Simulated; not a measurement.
# MgSn4N: a trial structure relaxed

Aim: relax a trial structure of MgSn4N and see where it ends.

Method: DFT PBE, scalar-relativistic, plane waves, PAW.

2 further runs of the same task are left out: 1 that didn't finish, 1 set aside as unsound or not needed.

## Step 1: Starting point

It takes space group P6/mmm (No. 191, hexagonal). The conventional cell has a = 4.071 Å, b = 4.071 Å, c = 8.931 Å, α = 90.00°, β = 90.00°, γ = 120.00°. Mg (site symmetry 6/mmm) has 12 Sn at 3.29 Å in its first shell of neighbours. Around Sn (site symmetry 3m) lie 3 Sn at 2.35 Å and 3 N at 3.20 Å. Around N (site symmetry 6/mmm) lie 12 Sn at 3.20 Å.

Structure file:

```cif
data_structure
_symmetry_space_group_name_H-M 'P6/mmm'
_symmetry_Int_Tables_number 191
_cell_length_a 4.0706
_cell_length_b 4.0706
_cell_length_c 8.9308
_cell_angle_alpha 90.000
_cell_angle_beta 90.000
_cell_angle_gamma 120.000
_cell_volume 128.15
loop_
_atom_site_label
_atom_site_type_symbol
_atom_site_symmetry_multiplicity
_atom_site_Wyckoff_symbol
_atom_site_fract_x
_atom_site_fract_y
_atom_site_fract_z
_atom_site_occupancy
Mg1 Mg 1 b 0.00000 0.00000 0.50000 1
Sn1 Sn 4 h 0.33333 0.66667 0.75739 1
N1 N 1 a 0.00000 0.00000 0.00000 1
```

Recipe of the guess: species swapped into a database cell of ZrNbB4 (P6/mmm, No. 191), with Mg on the Zr sites, N on the Nb sites and Sn on the B sites. Lengths come from tabulated atomic sizes and are only a guess.

## Step 2: Probe: one point on a coarse mesh

input.yaml reads:

```yaml
crystal:
  lattice:
    - [4.07055654, 0.0, 0.0]
    - [-2.03527827, 3.52520538, 0.0]
    - [0.0, 0.0, 8.93077905]
  atoms:
    - { symbol: Mg, position: [0.0, 0.0, 0.5] }
    - { symbol: Sn, position: [0.33333333, 0.66666667, 0.75738633] }
    - { symbol: Sn, position: [0.33333333, 0.66666667, 0.24261367] }
    - { symbol: Sn, position: [0.66666667, 0.33333333, 0.75738633] }
    - { symbol: Sn, position: [0.66666667, 0.33333333, 0.24261367] }
    - { symbol: "N", position: [0.0, 0.0, 0.0] }
basis:
  ecutwfc: 420
kpoints:
  mp_grid: { grid: [6, 6, 2] }
hamiltonian:
  xc: pbe
scf:
  occupations: { method: gaussian, width: 0.1 }
  lower_state_search: "off"
output:
  forces: true
  stress: true
  eigenvalues: true
```

Run with:

```bash
$ dft run input.yaml --threads 1 --pin off --max-ram 2560MiB --backend cpu --events-out ev --progress --plain --runs-dir out
```

The log of the run, shortened:

```text
Warning: RAYON_NUM_THREADS=1 ignored (pool sized by the plan → 1); use --threads N
[...]
Pseudopotentials: kind: paw
Pseudopotential: Mg, paw, valence charge 10, recommended cutoff 420 eV (normal), Mg.paw
Pseudopotential: Sn, paw, valence charge 14, recommended cutoff 420 eV (normal), Sn.paw
Pseudopotential: N, paw, valence charge 5, recommended cutoff 420 eV (normal), N.paw
Functional definition: PBE
[...]
Crystal: 6 atoms, lattice volume = 128.153 Å³
Basis set: ecut = 420 eV, 2501 PW (Γ), exchange–correlation on 60×60×120 points (8 copies of the dense FFT grid, shifted against one another)
Bands: 43, of which v1, the nominal top of the filled ones, is band 36 counted from 1 (35 counted from 0)
Symmetry: 24 space group operations
[...]
SCF converged after 9 iterations
Free energy (F): -26391.670989 eV
[...]
E sigma→0 (E₀):  -26391.656824 eV
Entropy (-TS):   -0.028331 eV (-4.722 meV/atom)
Fermi energy:    10.950484 eV
[...]
--- Forces (eV/Å), atoms counted from 1 ---
  atom   1  Mg     0.00000000     0.00000000     0.00000000
  atom   2  Sn     0.00000000     0.00000000     0.90522240
  atom   3  Sn     0.00000000     0.00000000    -0.90522240
  atom   4  Sn    -0.00000000    -0.00000000     0.90522240
  atom   5  Sn    -0.00000000    -0.00000000    -0.90522240
  atom   6  N      0.00000000     0.00000000     0.00000000
[...]
--- Stress (GPa, compression-positive) ---
       54.770142       0.000000       0.000000
        0.000000      54.770142       0.000000
        0.000000       0.000000      -4.135715
  P = ⅓ Tr σ = 35.1349 GPa (351.349 kbar)
--- Band table (eV; the first three rows and the last of 14) ---
[...]
```

It took 9.1 s on 1 thread of Intel Xeon at 2.50GHz (Skylake/Cascade Lake), shared host; peak memory 0.42 GiB.

From the probe: pressure 35.1 GPa, largest force 0.91 eV/Å, gap on this mesh none (metal). A cheap, loose relaxation comes first.

[end of part 1 of 4]
